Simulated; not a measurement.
Run this with the DFT code, driven from Python and show what comes out.

The script, `robust.py`:
```python
"""Stop the SCF of BaSr3 from a callback once the residual is small."""

import logging
import sys

import dft as az

logging.basicConfig(stream=sys.stdout, format="%(levelname)s %(message)s")
log = logging.getLogger("basr3")
log.setLevel(logging.INFO)

crystal = (
    az.Lattice.from_parameters(7.561868, 7.561868, 7.561868, alpha=131.48684, beta=131.48684, gamma=71.04072)
    .atom("Ba", (0.0, 0.0, 0.0))
    .atom("Sr", (0.75, 0.25, 0.5))
    .atom("Sr", (0.25, 0.75, 0.5))
    .atom("Sr", (0.5, 0.5, 0.0))
)

job = (
    crystal.calculation()
    .kpoints(density=3.1)
    .occupations(az.OccupationsMethod.FERMI_DIRAC)
    .functional("pbe")
    .basis(34 * az.Ry)
)

token = az.CancelToken()


def watch(event):
    if event["event"] == "scf_iter":
        row = event["data"]
        log.info(f"iteration {row['iter']:2d}  Harris-Foulkes {row['harris_foulkes_ev']:.5f} eV  residual {row['dr2_ev']:.2e} eV")
        if row["dr2_ev"] < 1e-2:
            token.cancel()


try:
    job.session().plan().execute(on_event=watch, cancel=token)
    log.info("finished before the stop was seen")
except az.CancelledError:
    log.info("stopped by the token")
```

```console
$ python robust.py
INFO iteration  1  Harris-Foulkes -16582.25425 eV  residual 5.03e-03 eV
INFO stopped by the token
```

What to keep in mind:
- Total energies depend on the potentials; only differences at equal settings carry meaning. A total without «per atom» is that of the cell as typed.
- The structure comes from a database of computed cells and needn't be a stable or known phase.
- Run time: 3.8 s on 1 thread of Arm Neoverse V2, on a shared host, peak memory 0.51 GiB.

(Lines on the test bed's own set-up are left out of the output.)
